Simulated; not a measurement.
# Ir: a two-dimensional strain map, part 2 of 2

The task, for Ir: map the energy over biaxial and axial strain.

DFT r2SCAN, scalar-relativistic, plane waves, PAW. The steps go on from the part before.

## (17) Point p = 0.000, q = -0.025

File input.yaml:

```yaml
crystal:
  lattice:
    - [0.0, 1.9197, 1.8717075]
    - [1.9197, 0.0, 1.8717075]
    - [1.9197, 1.9197, 0.0]
  atoms:
    - { symbol: Ir, position: [0.0, 0.0, 0.0] }
basis:
  ecutwfc: 500
kpoints:
  mp_grid: { grid: [22, 22, 22] }
hamiltonian:
  xc: r2scan
scf:
  occupations: { method: gaussian, width: 0.15 }
output:
  forces: true
  stress: true
  eigenvalues: true
```

On the command line:

```sh
$ dft run input.yaml --threads 1 --pin off --max-ram 2560MiB --backend cpu --events-out ev --progress --plain --runs-dir out
```

Log, shortened:

```text
Warning: RAYON_NUM_THREADS=1 ignored (pool sized by the plan → 1); use --threads N
[...]
Pseudopotentials: kind: paw
Pseudopotential: Ir, paw, valence charge 17, recommended cutoff 500 eV (meta_gga), Ir.paw
Functional definition: r2SCAN
[...]
Crystal: 1 atoms, lattice volume = 13.795 Å³
Basis set: ecut = 500 eV, 339 PW (Γ), exchange–correlation on 80×80×80 points (64 copies of the dense FFT grid, shifted against one another)
[...]
--- Forces (eV/Å), atoms counted from 1 ---
  atom   1  Ir     0.00000000    -0.00000000     0.00000000
[...]
--- Stress (GPa, compression-positive) ---
        8.731021       0.000000      -0.000000
        0.000000       8.731021      -0.000000
       -0.000000      -0.000000      18.877849
  P = ⅓ Tr σ = 12.1133 GPa (121.133 kbar)
--- Band table (eV; the first three rows and the last of 834) ---
  k-point 0: bands = ["-68.6135", "-24.4222", "-24.4222", "-24.3985", "14.6214", "22.1334", "22.1334", "22.4831", "24.8388", "25.2975", "40.5909", "46.2334", "46.2334"]
[...]
```

Wall time 32 s (1 thread of Intel Xeon at 2.50GHz (Skylake/Cascade Lake), shared host); peak memory 0.5 GiB.

## (18) At p = 0.000, q = 0.025

Changes to input.yaml since step 17:

```diff
@@ -2,4 +2,4 @@
   lattice:
-    - [0.0, 1.9197, 1.8717075]
-    - [1.9197, 0.0, 1.8717075]
+    - [0.0, 1.9197, 1.9676925]
+    - [1.9197, 0.0, 1.9676925]
     - [1.9197, 1.9197, 0.0]
@@ -19 +19,5 @@
   eigenvalues: true
+  write_density: true
+  write_potential: true
+  elf: true
+  volumetric_format: npy
```

On the command line:

```sh
$ dft run input.yaml --threads 1 --pin off --max-ram 2560MiB --backend cpu --events-out ev --progress --plain --runs-dir out
```

Log, shortened:

```text
[...]
SCF converged after 6 iterations
Free energy (F): -11948.711756 eV
[...]
E sigma→0 (E₀):  -11948.705658 eV
Entropy (-TS):   -0.012196 eV (-12.196 meV/atom)
Fermi energy:    24.757497 eV
[...]
--- Forces (eV/Å), atoms counted from 1 ---
  atom   1  Ir     0.00000000     0.00000000     0.00000000
[...]
--- Stress (GPa, compression-positive) ---
       -4.258466       0.000000       0.000000
        0.000000      -4.258466       0.000000
        0.000000       0.000000     -13.113717
  P = ⅓ Tr σ = -7.2102 GPa (-72.102 kbar)
--- Band table (eV; the first three rows and the last of 834) ---
  k-point 0: bands = ["-70.0789", "-25.9496", "-25.9268", "-25.9268", "13.5436", "20.7136", "21.0463", "21.0463", "23.3178", "23.7491", "39.1266", "44.2636", "45.0276"]
[...]
```

Wall time 38 s (1 thread of Intel Xeon at 2.50GHz (Skylake/Cascade Lake), shared host); peak memory 0.51 GiB.

Axes a, b and c in the maps are those of this run's conventional cell (a, b, c = 2.715, 2.715, 3.935 Å).

Density in a lattice plane of the grid's cell (edges 2.71 and 3.94 Å, at 0.000 of the third edge), which holds Ir.

Values in e/Å³, 12 rows by 8 columns:
```
8.32 6.57 2.59 0.66 0.40 0.66 2.59 6.57
4.23 2.86 1.08 0.44 0.33 0.44 1.08 2.86
0.86 0.68 0.45 0.33 0.30 0.33 0.45 0.68
0.32 0.31 0.31 0.32 0.33 0.32 0.31 0.31
0.19 0.21 0.28 0.36 0.40 0.36 0.28 0.21
0.16 0.19 0.28 0.38 0.44 0.38 0.28 0.19
0.19 0.21 0.28 0.36 0.40 0.36 0.28 0.21
0.32 0.31 0.31 0.32 0.33 0.32 0.31 0.31
0.86 0.68 0.45 0.33 0.30 0.33 0.45 0.68
4.23 2.86 1.08 0.44 0.33 0.44 1.08 2.86
8.32 6.57 2.59 0.66 0.40 0.66 2.59 6.57
8.83 8.20 3.70 0.82 0.45 0.82 3.70 8.20
```
Columns run along the first of these edges and rows up along the second, over one cell in 8 and 12 even steps from the bottom left corner. Atoms in the plane (fractional): Ir at (0.00, 0.00).

ELF in the same plane.

Values, 12 rows by 8 columns:
```
0.59 0.65 0.49 0.28 0.34 0.28 0.49 0.65
0.66 0.55 0.32 0.25 0.32 0.25 0.32 0.55
0.36 0.30 0.26 0.31 0.33 0.31 0.26 0.30
0.23 0.24 0.29 0.32 0.32 0.32 0.29 0.24
0.16 0.19 0.27 0.32 0.34 0.32 0.27 0.19
0.13 0.16 0.25 0.33 0.36 0.33 0.25 0.16
0.16 0.19 0.27 0.32 0.34 0.32 0.27 0.19
0.23 0.24 0.29 0.32 0.32 0.32 0.29 0.24
0.36 0.30 0.26 0.31 0.33 0.31 0.26 0.30
0.66 0.55 0.32 0.25 0.32 0.25 0.32 0.55
0.59 0.65 0.49 0.28 0.34 0.28 0.49 0.65
0.27 0.59 0.58 0.32 0.36 0.32 0.58 0.59
```
Columns run along the first of these edges and rows up along the second, over one cell in 8 and 12 even steps from the bottom left corner. Atoms in the plane (fractional): Ir at (0.00, 0.00).

Both are smooth fields of the valence electrons: close to the nuclei they are not physical.

## (19) At p = 0.025, q = -0.050

File input.yaml:

```yaml
crystal:
  lattice:
    - [0.0, 1.9676925, 1.823715]
    - [1.9676925, 0.0, 1.823715]
    - [1.9676925, 1.9676925, 0.0]
  atoms:
    - { symbol: Ir, position: [0.0, 0.0, 0.0] }
basis:
  ecutwfc: 500
kpoints:
  mp_grid: { grid: [22, 22, 22] }
hamiltonian:
  xc: r2scan
scf:
  occupations: { method: gaussian, width: 0.15 }
output:
  forces: true
  stress: true
  eigenvalues: true
```

On the command line:

```sh
$ dft run input.yaml --threads 1 --pin off --max-ram 2560MiB --backend cpu --events-out ev --progress --plain --runs-dir out
```

Log, shortened:

```text
[...]
SCF converged after 6 iterations
Free energy (F): -11948.661706 eV
[...]
E sigma→0 (E₀):  -11948.655936 eV
Entropy (-TS):   -0.011539 eV (-11.539 meV/atom)
Fermi energy:    25.597024 eV
[...]
--- Forces (eV/Å), atoms counted from 1 ---
  atom   1  Ir    -0.00000000     0.00000000     0.00000000
[...]
--- Stress (GPa, compression-positive) ---
       -5.642213       0.000000      -0.000000
        0.000000      -5.642213      -0.000000
       -0.000000      -0.000000      21.901192
  P = ⅓ Tr σ = 3.5389 GPa (35.389 kbar)
--- Band table (eV; the first three rows and the last of 834) ---
  k-point 0: bands = ["-69.2945", "-25.1459", "-25.1459", "-25.0765", "14.1120", "21.3451", "21.3451", "22.3183", "23.6673", "24.9292", "39.9980", "44.8733", "44.8733"]
[...]
```

Wall time 29 s (1 thread of Intel Xeon at 2.50GHz (Skylake/Cascade Lake), shared host); peak memory 0.51 GiB.

## (20) At p = 0.025, q = 0.000

Changes to input.yaml since step 19:

```diff
@@ -2,4 +2,4 @@
   lattice:
-    - [0.0, 1.9676925, 1.823715]
-    - [1.9676925, 0.0, 1.823715]
+    - [0.0, 1.9676925, 1.9197]
+    - [1.9676925, 0.0, 1.9197]
     - [1.9676925, 1.9676925, 0.0]
```

On the command line:

```sh
$ dft run input.yaml --threads 1 --pin off --max-ram 2560MiB --backend cpu --events-out ev --progress --plain --runs-dir out
```

Log, shortened:

```text
[...]
SCF converged after 6 iterations
Free energy (F): -11948.686406 eV
[...]
E sigma→0 (E₀):  -11948.680080 eV
Entropy (-TS):   -0.012653 eV (-12.653 meV/atom)
Fermi energy:    23.985113 eV
[...]
--- Forces (eV/Å), atoms counted from 1 ---
  atom   1  Ir    -0.00000000     0.00000000     0.00000000
[...]
--- Stress (GPa, compression-positive) ---
      -17.762601       0.000000      -0.000000
        0.000000     -17.762601      -0.000000
       -0.000000      -0.000000      -9.707692
  P = ⅓ Tr σ = -15.0776 GPa (-150.776 kbar)
--- Band table (eV; the first three rows and the last of 834) ---
  k-point 0: bands = ["-70.7781", "-26.6647", "-26.6647", "-26.6429", "13.0349", "20.2038", "20.2038", "20.5139", "22.6013", "23.0007", "38.4230", "43.6755", "43.6755"]
[...]
```

Wall time 36 s (1 thread of Intel Xeon at 2.50GHz (Skylake/Cascade Lake), shared host); peak memory 0.54 GiB.

## (21) Point p = 0.025, q = 0.050

Changes to input.yaml since step 20:

```diff
@@ -2,4 +2,4 @@
   lattice:
-    - [0.0, 1.9676925, 1.9197]
-    - [1.9676925, 0.0, 1.9197]
+    - [0.0, 1.9676925, 2.015685]
+    - [1.9676925, 0.0, 2.015685]
     - [1.9676925, 1.9676925, 0.0]
```

On the command line:

```sh
$ dft run input.yaml --threads 1 --pin off --max-ram 2560MiB --backend cpu --events-out ev --progress --plain --runs-dir out
```

Log, shortened:

```text
[...]
SCF converged after 6 iterations
Free energy (F): -11948.585661 eV
[...]
E sigma→0 (E₀):  -11948.578910 eV
Entropy (-TS):   -0.013501 eV (-13.501 meV/atom)
Fermi energy:    22.515274 eV
[...]
--- Forces (eV/Å), atoms counted from 1 ---
  atom   1  Ir     0.00000000     0.00000000     0.00000000
[...]
--- Stress (GPa, compression-positive) ---
      -25.444328       0.000000       0.000000
        0.000000     -25.444328      -0.000000
        0.000000       0.000000     -32.389632
  P = ⅓ Tr σ = -27.7594 GPa (-277.594 kbar)
--- Band table (eV; the first three rows and the last of 834) ---
  k-point 0: bands = ["-72.1102", "-28.0455", "-28.0250", "-28.0250", "12.0735", "18.9089", "19.2039", "19.2039", "21.2182", "21.5934", "37.0678", "41.8605", "42.5200"]
[...]
```

Wall time 44 s (1 thread of Intel Xeon at 2.50GHz (Skylake/Cascade Lake), shared host); peak memory 0.55 GiB.

## (22) At p = 0.050, q = -0.025

Changes to input.yaml since step 21:

```diff
@@ -2,5 +2,5 @@
   lattice:
-    - [0.0, 1.9676925, 2.015685]
-    - [1.9676925, 0.0, 2.015685]
-    - [1.9676925, 1.9676925, 0.0]
+    - [0.0, 2.015685, 1.8717075]
+    - [2.015685, 0.0, 1.8717075]
+    - [2.015685, 2.015685, 0.0]
   atoms:
@@ -19 +19,5 @@
   eigenvalues: true
+  write_density: true
+  write_potential: true
+  elf: true
+  volumetric_format: npy
```

On the command line:

```sh
$ dft run input.yaml --threads 1 --pin off --max-ram 2560MiB --backend cpu --events-out ev --progress --plain --runs-dir out
```

Log, shortened:

```text
[...]
SCF converged after 6 iterations
Free energy (F): -11948.600398 eV
[...]
E sigma→0 (E₀):  -11948.593948 eV
Entropy (-TS):   -0.012901 eV (-12.901 meV/atom)
Fermi energy:    23.276983 eV
[...]
--- Forces (eV/Å), atoms counted from 1 ---
  atom   1  Ir     0.00000000    -0.00000000    -0.00000000
[...]
--- Stress (GPa, compression-positive) ---
      -27.887402       0.000000       0.000000
        0.000000     -27.887402       0.000000
        0.000000       0.000000      -5.933918
  P = ⅓ Tr σ = -20.5696 GPa (-205.696 kbar)
--- Band table (eV; the first three rows and the last of 834) ---
  k-point 0: bands = ["-71.3982", "-27.3204", "-27.3204", "-27.2560", "12.5801", "19.4854", "19.4854", "20.3483", "21.5525", "22.6549", "37.8712", "42.4435", "42.4435"]
[...]
```

Run time: 54 s. Hardware: 1 thread of Intel Xeon at 2.50GHz (Skylake/Cascade Lake), shared host; peak memory 0.53 GiB.

The maps below are laid out on this run's own conventional cell (a, b, c = 2.851, 2.851, 3.743 Å).

Density in a lattice plane of the grid's cell (edges 2.85 and 3.74 Å, at 0.000 of the third edge), which holds Ir.

Ten even steps from ' ' (0.15 e/Å³) to '@' (8.94 e/Å³):
```
@@@@%%**==::              ::==**%%@@
@@%%##++::..              ..::++##%%
**++==::..                  ..::==++
::::::..                      ..::::
..                                  
                                    
                                    
                                    
                                    
                                    
                                    
                                    
                                    
                                    
..                                  
::::::..                      ..::::
**++==::..                  ..::==++
@@%%##++::..              ..::++##%%
@@@@%%**==::              ::==**%%@@
@@@@@@##==::..          ..::==##@@@@
```
Columns run along the first of these edges and rows up along the second, over one cell in 18 and 20 even steps from the bottom left corner. Atoms in the plane (fractional): Ir at (0.00, 0.00).

ELF in the same plane.

Ten even steps from '0' (0.13) to '9' (0.71):
```
568885323332358886
899864222322246899
998642122322124689
876421222322212467
543222223332222234
222222333333322222
111222333333322211
001122233333222110
000112233333221100
000012233333221000
000112233333221100
001122233333222110
111222333333322211
222222333333322222
543222223332222234
876421222322212467
998642122322124689
899864222322246899
568885323332358886
247886323332368874
```
Columns run along the first of these edges and rows up along the second, over one cell in 18 and 20 even steps from the bottom left corner. Atoms in the plane (fractional): Ir at (0.00, 0.00).

Both are smooth fields of the valence electrons: close to the nuclei they are not physical.

## (23) p = 0.050, q = 0.025

File input.yaml:

```yaml
crystal:
  lattice:
    - [0.0, 2.015685, 1.9676925]
    - [2.015685, 0.0, 1.9676925]
    - [2.015685, 2.015685, 0.0]
  atoms:
    - { symbol: Ir, position: [0.0, 0.0, 0.0] }
basis:
  ecutwfc: 500
kpoints:
  mp_grid: { grid: [22, 22, 22] }
hamiltonian:
  xc: r2scan
scf:
  occupations: { method: gaussian, width: 0.15 }
output:
  forces: true
  stress: true
  eigenvalues: true
```

On the command line:

```sh
$ dft run input.yaml --threads 1 --pin off --max-ram 2560MiB --backend cpu --events-out ev --progress --plain --runs-dir out
```

Log, shortened:

```text
[...]
SCF converged after 6 iterations
Free energy (F): -11948.513573 eV
[...]
E sigma→0 (E₀):  -11948.506558 eV
Entropy (-TS):   -0.014030 eV (-14.030 meV/atom)
Fermi energy:    21.814231 eV
[...]
--- Forces (eV/Å), atoms counted from 1 ---
  atom   1  Ir    -0.00000000    -0.00000000     0.00000000
[...]
--- Stress (GPa, compression-positive) ---
      -34.931477       0.000000       0.000000
        0.000000     -34.931477       0.000000
        0.000000       0.000000     -28.533786
  P = ⅓ Tr σ = -32.7989 GPa (-327.989 kbar)
--- Band table (eV; the first three rows and the last of 834) ---
  k-point 0: bands = ["-72.7455", "-28.6924", "-28.6924", "-28.6724", "11.6190", "18.4395", "18.4395", "18.7144", "20.5656", "20.9140", "36.4161", "41.2976", "41.2976"]
[...]
```

It took 40 s on 1 thread of Intel Xeon at 2.50GHz (Skylake/Cascade Lake), shared host; peak memory 0.55 GiB.

## (24) p = -0.025, q = -0.025

Changes to input.yaml since step 23:

```diff
@@ -2,5 +2,5 @@
   lattice:
-    - [0.0, 2.015685, 1.9676925]
-    - [2.015685, 0.0, 1.9676925]
-    - [2.015685, 2.015685, 0.0]
+    - [0.0, 1.8717075, 1.8717075]
+    - [1.8717075, 0.0, 1.8717075]
+    - [1.8717075, 1.8717075, 0.0]
   atoms:
```

On the command line:

```sh
$ dft run input.yaml --threads 1 --pin off --max-ram 2560MiB --backend cpu --events-out ev --progress --plain --runs-dir out
```

Log, shortened:

```text
Warning: RAYON_NUM_THREADS=1 ignored (pool sized by the plan → 1); use --threads N
[...]
[... 3 set-up lines as earlier in the session ...]
[...]
Crystal: 1 atoms, lattice volume = 13.114 Å³
Basis set: ecut = 500 eV, 331 PW (Γ), exchange–correlation on 80×80×80 points (64 copies of the dense FFT grid, shifted against one another)
[...]
--- Forces (eV/Å), atoms counted from 1 ---
  atom   1  Ir    -0.00000000    -0.00000000    -0.00000000
[...]
--- Stress (GPa, compression-positive) ---
       36.922271       0.000000       0.000000
        0.000000      36.922271      -0.000000
       -0.000000      -0.000000      36.922271
  P = ⅓ Tr σ = 36.9223 GPa (369.223 kbar)
--- Band table (eV; the first three rows and the last of 328) ---
  k-point 0: bands = ["-67.0612", "-22.7966", "-22.7966", "-22.7966", "15.7813", "23.6341", "23.6341", "23.6341", "26.7036", "26.7036", "42.1139", "48.3538", "48.3538"]
[...]
```

Wall time 13 s (1 thread of Intel Xeon at 2.50GHz (Skylake/Cascade Lake), shared host); peak memory 0.4 GiB.

## (25) At p = -0.025, q = 0.025

Changes to input.yaml since step 24:

```diff
@@ -2,4 +2,4 @@
   lattice:
-    - [0.0, 1.8717075, 1.8717075]
-    - [1.8717075, 0.0, 1.8717075]
+    - [0.0, 1.8717075, 1.9676925]
+    - [1.8717075, 0.0, 1.9676925]
     - [1.8717075, 1.8717075, 0.0]
```

On the command line:

```sh
$ dft run input.yaml --threads 1 --pin off --max-ram 2560MiB --backend cpu --events-out ev --progress --plain --runs-dir out
```

Log, shortened:

```text
[...]
SCF converged after 6 iterations
Free energy (F): -11948.679679 eV
[...]
E sigma→0 (E₀):  -11948.674194 eV
Entropy (-TS):   -0.010970 eV (-10.970 meV/atom)
Fermi energy:    26.394408 eV
[...]
--- Forces (eV/Å), atoms counted from 1 ---
  atom   1  Ir     0.00000000     0.00000000     0.00000000
[...]
--- Stress (GPa, compression-positive) ---
       19.900297       0.000000       0.000000
        0.000000      19.900297      -0.000000
        0.000000       0.000000      -1.175911
  P = ⅓ Tr σ = 12.8749 GPa (128.749 kbar)
--- Band table (eV; the first three rows and the last of 834) ---
  k-point 0: bands = ["-68.5890", "-24.4228", "-24.3722", "-24.3722", "14.6372", "21.7945", "22.5254", "22.5254", "24.5961", "25.5564", "40.6445", "45.4708", "47.1124"]
[...]
```

Run time: 36 s. Hardware: 1 thread of Intel Xeon at 2.50GHz (Skylake/Cascade Lake), shared host; peak memory 0.5 GiB.

## (26) At p = 0.025, q = -0.025

Changes to input.yaml since step 25:

```diff
@@ -2,5 +2,5 @@
   lattice:
-    - [0.0, 1.8717075, 1.9676925]
-    - [1.8717075, 0.0, 1.9676925]
-    - [1.8717075, 1.8717075, 0.0]
+    - [0.0, 1.9676925, 1.8717075]
+    - [1.9676925, 0.0, 1.8717075]
+    - [1.9676925, 1.9676925, 0.0]
   atoms:
```

On the command line:

```sh
$ dft run input.yaml --threads 1 --pin off --max-ram 2560MiB --backend cpu --events-out ev --progress --plain --runs-dir out
```

Log, shortened:

```text
Warning: RAYON_NUM_THREADS=1 ignored (pool sized by the plan → 1); use --threads N
[...]
[... 3 set-up lines as earlier in the session ...]
[...]
Crystal: 1 atoms, lattice volume = 14.494 Å³
Basis set: ecut = 500 eV, 363 PW (Γ), exchange–correlation on 80×80×96 points (64 copies of the dense FFT grid, shifted against one another)
[...]
--- Forces (eV/Å), atoms counted from 1 ---
  atom   1  Ir     0.00000000     0.00000000    -0.00000000
[...]
--- Stress (GPa, compression-positive) ---
      -12.402343       0.000000       0.000000
        0.000000     -12.402343       0.000000
        0.000000       0.000000       4.937236
  P = ⅓ Tr σ = -6.6225 GPa (-66.225 kbar)
--- Band table (eV; the first three rows and the last of 834) ---
  k-point 0: bands = ["-70.0571", "-25.9272", "-25.9272", "-25.8820", "13.5577", "20.7544", "20.7544", "21.3889", "23.1264", "23.9476", "39.1801", "44.2679", "44.2679"]
[...]
```

It took 36 s on 1 thread of Intel Xeon at 2.50GHz (Skylake/Cascade Lake), shared host; peak memory 0.52 GiB.

## (27) p = 0.025, q = 0.025

Changes to input.yaml since step 26:

```diff
@@ -2,4 +2,4 @@
   lattice:
-    - [0.0, 1.9676925, 1.8717075]
-    - [1.9676925, 0.0, 1.8717075]
+    - [0.0, 1.9676925, 1.9676925]
+    - [1.9676925, 0.0, 1.9676925]
     - [1.9676925, 1.9676925, 0.0]
```

On the command line:

```sh
$ dft run input.yaml --threads 1 --pin off --max-ram 2560MiB --backend cpu --events-out ev --progress --plain --runs-dir out
```

Log, shortened:

```text
[...]
SCF converged after 6 iterations
Free energy (F): -11948.649144 eV
[...]
E sigma→0 (E₀):  -11948.642494 eV
Entropy (-TS):   -0.013300 eV (-13.300 meV/atom)
Fermi energy:    23.233988 eV
[...]
--- Forces (eV/Å), atoms counted from 1 ---
  atom   1  Ir    -0.00000000     0.00000000     0.00000000
[...]
--- Stress (GPa, compression-positive) ---
      -22.051565       0.000000      -0.000000
        0.000000     -22.051565      -0.000000
       -0.000000      -0.000000     -22.051565
  P = ⅓ Tr σ = -22.0516 GPa (-220.516 kbar)
--- Band table (eV; the first three rows and the last of 328) ---
  k-point 0: bands = ["-71.4613", "-27.3629", "-27.3629", "-27.3629", "12.5409", "19.6885", "19.6885", "19.6885", "22.0906", "22.0906", "37.7206", "43.0936", "43.0936"]
[...]
```

It took 16 s on 1 thread of Intel Xeon at 2.50GHz (Skylake/Cascade Lake), shared host; peak memory 0.43 GiB.

## (28) The scan collected

Energy above the undisturbed cell in meV/atom; points alike by symmetry are filled in, and a dash was not computed:

| p \ q | -0.050 | -0.025 | 0.000 | 0.025 | 0.050 |
| --- | --- | --- | --- | --- | --- |
| -0.050 | 489.4 | 342.4 | 247.9 | 198.4 | 186.6 |
| -0.025 | 218.0 | 116.0 | 60.7 | 45.2 | 63.6 |
| 0.000 | 85.6 | 22.0 | 0.0 | 13.2 | 56.2 |
| 0.025 | 63.2 | 32.5 | 38.5 | 75.8 | 139.3 |
| 0.050 | 126.8 | 124.5 | 154.2 | 211.3 | 291.7 |

Pressure in GPa:

| p \ q | -0.050 | -0.025 | 0.000 | 0.025 | 0.050 |
| --- | --- | --- | --- | --- | --- |
| -0.050 | 88.3 | 69.4 | 53.3 | 39.6 | 28.0 |
| -0.025 | 52.3 | 36.9 | 23.9 | 12.9 | 3.7 |
| 0.000 | 24.6 | 12.1 | 1.6 | -7.2 | -14.5 |
| 0.025 | 3.5 | -6.6 | -15.1 | -22.1 | -27.8 |
| 0.050 | -12.4 | -20.6 | -27.3 | -32.8 | -37.2 |

## (29) Outcome

What follows sums up all 2 parts.

| quantity | value |
| --- | --- |
| highest point | 489.4 meV/atom at (p, q) = (-0.050, -0.050) |
| lowest point away from the origin | 13.2 meV/atom at (0.000, 0.025) |

In words: No computed point lies below the origin. At |p| = |q| = 0.050, points where p and q have the same sign cost 390.5 meV/atom on average, those of opposite sign 156.7: stretching in the plane is cheaper with a contraction along z. The runs treat Ir without spin-orbit coupling.
